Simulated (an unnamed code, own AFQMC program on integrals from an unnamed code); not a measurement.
# GeO2 (triplet): quantum Monte Carlo beside coupled cluster at scale of all distances = 2.001, cc-pVDZ, part 2 of 2

unnamed code, Gaussian basis, and an in-house AFQMC program on its integrals; all values are calculated; cc-pVDZ, frozen cores. Earlier steps stand in the parts before.

### 9 CCSD(T) on ROHF

File in.yaml:

```yaml
crystal:
  periodic: [false, false, false]
  atoms:
    - {symbol: Ge, position_ang: [0.000000, -0.091418, 1.341343]}
    - {symbol: O, position_ang: [0.000000, 1.190536, -2.155675]}
    - {symbol: O, position_ang: [0.000000, -0.775482, -3.934251]}
basis:
  gaussian: {orbitals: cc-pVDZ}
magnetization: {spin_polarized: false, initial_magnetization: 2}
correlation: {method: ccsd_t, electrons: outside_noble_gas, hamiltonian_folder: ham}
```

Launch:

```
> dft run in.yaml --threads 1 --pin off --events-out ev --progress --plain --max-ram 1843MiB
```

What it wrote:

```text
Functional definition: HF
  name "HF"
  cite "Fock, Z. Phys. 61, 126 (1930) doi:10.1007/BF01340294"
  parent pbe
  exchange = exact_x
  correlation = 0
591 factors; integrals over basis functions are off by at most 1.1e-4 eV
mean field evaluation 1: about -60515.2903 eV, gradient 4.3e1 eV
mean field evaluation 2: about -60515.3041 eV, gradient 4.3e1 eV
mean field evaluation 4: about -60522.4262 eV, gradient 4.3e1 eV
mean field evaluation 8: about -60525.1810 eV, gradient 2.6e1 eV
mean field evaluation 16: about -60535.1187 eV, gradient 4.4e-1 eV
mean field evaluation 32: about -60535.1212 eV, gradient 3.3e-8 eV
mean field evaluation 64: about -60536.8176 eV, gradient 3.4e-4 eV
mean field evaluation 96: about -60536.7242 eV, gradient 3.7e-6 eV
mean field evaluation 128: about -60536.7004 eV, gradient 1.7e-1 eV
mean field evaluation 160: about -60536.7320 eV, gradient 1.2e-1 eV
mean field evaluation 192: about -60536.8905 eV, gradient 2.0e-2 eV
mean field evaluation 224: about -60536.7415 eV, gradient 2.2e-1 eV
mean field evaluation 256: about -60536.8156 eV, gradient 4.8e-1 eV
mean field evaluation 288: about -60536.7775 eV, gradient 2.6e0 eV
mean field evaluation 320: about -60536.8173 eV, gradient 1.3e-1 eV
mean field evaluation 352: about -60536.8963 eV, gradient 2.2e-3 eV
mean field evaluation 384: about -60534.4881 eV, gradient 1.7e1 eV
mean field evaluation 416: about -60536.9105 eV, gradient 8.7e-1 eV
mean field evaluation 448: about -60536.9179 eV, gradient 1.6e-2 eV
mean field evaluation 480: about -60536.6656 eV, gradient 2.0e-1 eV
mean field evaluation 512: about -60536.8995 eV, gradient 7.7e-1 eV
mean field evaluation 544: about -60531.2873 eV, gradient 1.7e1 eV
mean field evaluation 576: about -60532.6982 eV, gradient 1.0e1 eV
mean field evaluation 608: about -60534.8242 eV, gradient 6.0e0 eV
mean field evaluation 640: about -60532.9704 eV, gradient 1.9e1 eV
mean field evaluation 672: about -60536.6006 eV, gradient 2.2e-2 eV
mean field evaluation 704: about -60533.2961 eV, gradient 1.8e1 eV
mean field evaluation 736: about -60534.0788 eV, gradient 2.1e1 eV
mean field evaluation 768: about -60536.2270 eV, gradient 4.1e0 eV
mean field evaluation 800: about -60535.1170 eV, gradient 1.0e-1 eV
mean field evaluation 832: about -60535.1303 eV, gradient 3.6e-3 eV
mean field evaluation 864: about -60534.9741 eV, gradient 4.5e-3 eV
mean field evaluation 896: about -60534.8857 eV, gradient 2.3e-4 eV
mean field evaluation 928: about -60534.8298 eV, gradient 7.0e-1 eV
mean field evaluation 960: about -60531.2873 eV, gradient 1.7e1 eV
mean field evaluation 992: about -60534.8686 eV, gradient 1.5e-1 eV
mean field evaluation 1024: about -60534.7684 eV, gradient 2.4e-3 eV
mean field evaluation 1056: about -60534.8160 eV, gradient 3.9e-2 eV
mean field evaluation 1088: about -60534.8072 eV, gradient 1.5e-1 eV
mean field evaluation 1120: about -60534.8374 eV, gradient 1.4e-3 eV
mean field evaluation 1152: about -60532.7633 eV, gradient 5.5e0 eV
mean field evaluation 1184: about -60532.7899 eV, gradient 3.3e-3 eV
mean field evaluation 1216: about -60533.0115 eV, gradient 9.2e0 eV
mean field evaluation 1248: about -60531.6533 eV, gradient 2.8e-1 eV
mean field evaluation 1280: about -60531.1609 eV, gradient 4.2e-1 eV
mean field evaluation 1312: about -60536.8595 eV, gradient 4.7e-1 eV
mean field evaluation 1344: about -60536.4067 eV, gradient 3.6e0 eV
mean field evaluation 1376: about -60536.9179 eV, gradient 4.7e-4 eV
mean field evaluation 1408: about -60536.7005 eV, gradient 1.7e-1 eV
mean field evaluation 1440: about -60535.9318 eV, gradient 7.0e0 eV
mean field evaluation 1472: about -60536.6412 eV, gradient 1.0e0 eV
mean field evaluation 1504: about -60536.0899 eV, gradient 1.0e1 eV
mean field evaluation 1536: about -60536.6412 eV, gradient 2.9e-2 eV
mean field evaluation 1568: about -60536.6782 eV, gradient 2.3e-1 eV
mean field evaluation 1600: about -60536.5481 eV, gradient 3.0e-1 eV
mean field evaluation 1632: about -60536.6428 eV, gradient 3.5e-1 eV
mean field evaluation 1664: about -60532.6923 eV, gradient 2.0e1 eV
mean field evaluation 1696: about -60535.1279 eV, gradient 6.4e-2 eV
mean field evaluation 1728: about -60535.1274 eV, gradient 3.9e-2 eV
mean field evaluation 1760: about -60534.9743 eV, gradient 3.1e-2 eV
mean field evaluation 1792: about -60534.9011 eV, gradient 8.1e-2 eV
mean field evaluation 1824: about -60534.7715 eV, gradient 1.3e-1 eV
mean field evaluation 1856: about -60534.6746 eV, gradient 1.5e1 eV
mean field evaluation 1888: about -60536.7547 eV, gradient 2.2e-1 eV
mean field evaluation 1920: about -60536.2321 eV, gradient 4.9e0 eV
mean field evaluation 1952: about -60536.5734 eV, gradient 1.9e0 eV
mean field evaluation 1984: about -60536.5630 eV, gradient 3.4e0 eV
mean field evaluation 2016: about -60533.8429 eV, gradient 1.5e1 eV
mean field evaluation 2048: about -60535.8384 eV, gradient 6.4e0 eV
mean field evaluation 2080: about -60535.1070 eV, gradient 1.9e-3 eV
mean field evaluation 2112: about -60535.0378 eV, gradient 3.5e-2 eV
mean field evaluation 2144: about -60535.0548 eV, gradient 1.5e1 eV
mean field evaluation 2176: about -60535.6237 eV, gradient 1.2e1 eV
mean field evaluation 2208: about -60536.7725 eV, gradient 2.3e0 eV
mean field evaluation 2240: about -60536.4144 eV, gradient 2.8e0 eV
mean field evaluation 2272: about -60536.6000 eV, gradient 2.3e0 eV
mean field evaluation 2304: about -60536.0808 eV, gradient 4.6e0 eV
mean field evaluation 2336: about -60534.2820 eV, gradient 1.5e1 eV
mean field evaluation 2368: about -60535.1190 eV, gradient 4.2e-2 eV
mean field evaluation 2400: about -60534.9924 eV, gradient 2.0e0 eV
mean field evaluation 2432: about -60534.8578 eV, gradient 3.0e-3 eV
mean field evaluation 2464: about -60534.7684 eV, gradient 2.4e-3 eV
mean field evaluation 2496: about -60533.5550 eV, gradient 1.8e1 eV
mean field evaluation 2528: about -60534.8410 eV, gradient 1.2e1 eV
mean field evaluation 2560: about -60536.3301 eV, gradient 7.5e0 eV
mean field evaluation 2592: about -60536.7718 eV, gradient 4.5e-1 eV
mean field evaluation 2624: about -60536.7436 eV, gradient 1.3e-1 eV
mean field evaluation 2656: about -60534.8314 eV, gradient 1.4e1 eV
mean field evaluation 2688: about -60536.6893 eV, gradient 9.6e-6 eV
mean field evaluation 2720: about -60536.8176 eV, gradient 4.9e-5 eV
mean field evaluation 2752: about -60535.0483 eV, gradient 1.1e-4 eV
mean field evaluation 2784: about -60534.7527 eV, gradient 4.8e-4 eV
mean field -60536.91791972 eV, -2224.6907001531 hartree, gradient 3.0e-6 eV, S^2 2.000000; 53 other end points of the search recorded, 0 dependent functions left out
[... 17 lines left out ...]
determinant -60536.91791972 eV, -2224.6907001531 hartree, with singles and doubles -60546.41050194 eV, -2225.0395461153 hartree
determinant -60536.89630506 eV, -2224.6899058290 hartree, with singles and doubles -60546.35127815 eV, -2225.0373696812 hartree
determinant -60536.89050521 eV, -2224.6896926884 hartree, with singles and doubles -60546.38520423 eV, -2225.0386164415 hartree
determinant -60536.82097063 eV, -2224.6871373396 hartree, with singles and doubles -60546.31555491 eV, -2225.0360568761 hartree
determinant -60536.81763541 eV, -2224.6870147725 hartree, with singles and doubles -60546.33341543 eV, -2225.0367132383 hartree
determinant -60536.75560684 eV, -2224.6847352648 hartree, with singles and doubles -60546.20738194 eV, -2225.0320815929 hartree
determinant -60536.73895847 eV, -2224.6841234483 hartree, with singles and doubles -60546.18986813 eV, -2225.0314379724 hartree
determinant -60536.72422241 eV, -2224.6835819081 hartree, with singles and doubles -60546.29548941 eV, -2225.0353194829 hartree
determinant -60536.71779589 eV, -2224.6833457380 hartree, with singles and doubles -60546.29887926 eV, -2225.0354440574 hartree
determinant -60536.70112929 eV, -2224.6827332516 hartree, with singles and doubles -60546.26799501 eV, -2225.0343090823 hartree
determinant -60536.68934946 eV, -2224.6823003509 hartree, with singles and doubles -60546.26277819 eV, -2225.0341173675 hartree
determinant -60536.65869410 eV, -2224.6811737870 hartree, with singles and doubles -60546.16265340 eV, -2225.0304378494 hartree
determinant -60536.59947112 eV, -2224.6789973826 hartree, with singles and doubles -60546.15167360 eV, -2225.0300343491 hartree
determinant -60536.54757687 eV, -2224.6770903042 hartree, with singles and doubles -60546.01904018 eV, -2225.0251601609 hartree
determinant -60536.53872991 eV, -2224.6767651846 hartree, with singles and doubles -60546.06611605 eV, -2225.0268901674 hartree
determinant -60536.52606215 eV, -2224.6762996528 hartree, with singles and doubles -60546.11960262 eV, -2225.0288557623 hartree
determinant -60535.13302493 eV, -2224.6251064792 hartree, with singles and doubles -60544.96188509 eV, -2224.9863104278 hartree
determinant -60535.13034691 eV, -2224.6250080637 hartree, with singles and doubles -60544.95932942 eV, -2224.9862165088 hartree
determinant -60535.12120033 eV, -2224.6246719332 hartree, with singles and doubles -60544.91417746 eV, -2224.9845572049 hartree
determinant -60535.10703962 eV, -2224.6241515367 hartree, with singles and doubles -60544.91558149 eV, -2224.9846088019 hartree
determinant -60535.04830766 eV, -2224.6219931772 hartree, with singles and doubles -60544.83736712 eV, -2224.9817344769 hartree
determinant -60535.03796309 eV, -2224.6216130211 hartree, with singles and doubles -60544.84270579 eV, -2224.9819306696 hartree
determinant -60535.02519549 eV, -2224.6211438206 hartree, with singles and doubles -60544.82400711 eV, -2224.9812435057 hartree
determinant -60535.01809461 eV, -2224.6208828680 hartree, with singles and doubles -60544.82670960 eV, -2224.9813428202 hartree
determinant -60534.97414201 eV, -2224.6192676398 hartree, with singles and doubles -60544.79355074 eV, -2224.9801242545 hartree
determinant -60534.90504282 eV, -2224.6167282912 hartree, with singles and doubles -60544.72129196 eV, -2224.9774687934 hartree
determinant -60534.88571050 eV, -2224.6160178415 hartree, with singles and doubles -60544.69728923 eV, -2224.9765867094 hartree
determinant -60534.87692379 eV, -2224.6156949359 hartree, with singles and doubles -60544.82142466 eV, -2224.9811486023 hartree
determinant -60534.87369156 eV, -2224.6155761536 hartree, with singles and doubles -60544.68149519 eV, -2224.9760062892 hartree
determinant -60534.85781150 eV, -2224.6149925721 hartree, with singles and doubles -60544.85730138 eV, -2224.9824670474 hartree
determinant -60534.84696206 eV, -2224.6145938628 hartree, with singles and doubles -60544.66634545 eV, -2224.9754495466 hartree
determinant -60534.83741855 eV, -2224.6142431450 hartree, with singles and doubles -60544.65401530 eV, -2224.9749964220 hartree
determinant -60534.81353346 eV, -2224.6133653844 hartree, with singles and doubles -60544.79150544 eV, -2224.9800490914 hartree
determinant -60534.79585929 eV, -2224.6127158706 hartree, with singles and doubles -60544.75566087 eV, -2224.9787318275 hartree
determinant -60534.79398728 eV, -2224.6126470753 hartree, with singles and doubles -60544.77959359 eV, -2224.9796113387 hartree
determinant -60534.76836770 eV, -2224.6117055734 hartree, with singles and doubles -60544.79233564 eV, -2224.9800796006 hartree
determinant -60534.75272078 eV, -2224.6111305595 hartree, with singles and doubles -60544.73150219 eV, -2224.9778440125 hartree
determinant -60534.74728964 eV, -2224.6109309689 hartree, with singles and doubles -60544.77662558 eV, -2224.9795022666 hartree
determinant -60536.91791972 eV, -2224.6907001531 hartree, with no singles and doubles
determinant -60536.89630506 eV, -2224.6899058290 hartree, with no singles and doubles
determinant -60536.89050521 eV, -2224.6896926884 hartree, with no singles and doubles
determinant -60536.82097063 eV, -2224.6871373396 hartree, with no singles and doubles
determinant -60536.81763541 eV, -2224.6870147725 hartree, with no singles and doubles
determinant -60536.75560684 eV, -2224.6847352648 hartree, with no singles and doubles
determinant -60536.73895847 eV, -2224.6841234483 hartree, with no singles and doubles
determinant -60536.72422241 eV, -2224.6835819081 hartree, with no singles and doubles
determinant -60536.71779589 eV, -2224.6833457380 hartree, with no singles and doubles
determinant -60536.70112929 eV, -2224.6827332516 hartree, with no singles and doubles
determinant -60536.68934946 eV, -2224.6823003509 hartree, with no singles and doubles
determinant -60536.65869410 eV, -2224.6811737870 hartree, with no singles and doubles
determinant -60536.59947112 eV, -2224.6789973826 hartree, with no singles and doubles
determinant -60536.54757687 eV, -2224.6770903042 hartree, with no singles and doubles
determinant -60536.53872991 eV, -2224.6767651846 hartree, with no singles and doubles
determinant -60536.52606215 eV, -2224.6762996528 hartree, with no singles and doubles
unrestricted determinant -60542.01990951 eV, -2224.8781948197 hartree, S^2 4.0182
16 core orbitals not correlated: weight in the atoms' cores, before any rotation towards them, 1.000 or more for the frozen orbitals, at most 0.000 for the correlated occupied ones
[... 1 line left out ...]
second order -7.56259350 eV of doubles, -0.09251520 eV of singles
[... 364 lines left out ...]
Error: not converged in 300 cycles: update norm 2.146e-4, energy change 1.232e-6 eV, smallest ratio of the change in the update to the step in singles and doubles: 8.3e-3
```

Wall time 9 min (1 thread of Arm Neoverse V1, shared host); peak memory 0.33 GiB.

The run did not converge; it gives no energy for the table.

This run also writes the integrals to the folder ham.

### 10 All levels side by side

On the UHF determinant, counted from CCSD(T) (a yardstick, not exact):

```
                                              level  energy (eV)  from CCSD(T) (meV)  statistical error (meV)
                                                 HF  -60542.0199             +8013.9
                                                MP2  -60548.7027             +1331.1
                                               CCSD  -60549.9673               +66.5
                                            CCSD(T)  -60550.0338                 0.0
Phaseless AFQMC, CISD trial, step 0.005, 60 walkers  -60549.9825               +51.4                     15.9
```

The functionals' totals stand on their own zeros and serve differences with other points: PBE -60588.045 eV; PBE0 -60589.542 eV; B3LYP -60602.207 eV; wB97M-V -60596.682 eV; B2PLYP -60586.465 eV.

### 11 Summary of results

This closing draws on all 2 parts.

| quantity | value |
| --- | --- |
| Phaseless AFQMC, CISD trial on UHF from CCSD(T) | +51.4 ± 15.9 meV |

What this shows: On UHF the phaseless walk with the CISD trial lies +51.4 meV from CCSD(T), 3 times its error bar. Error bars are statistical and leave out the constraint, the time step and what remains of the start.
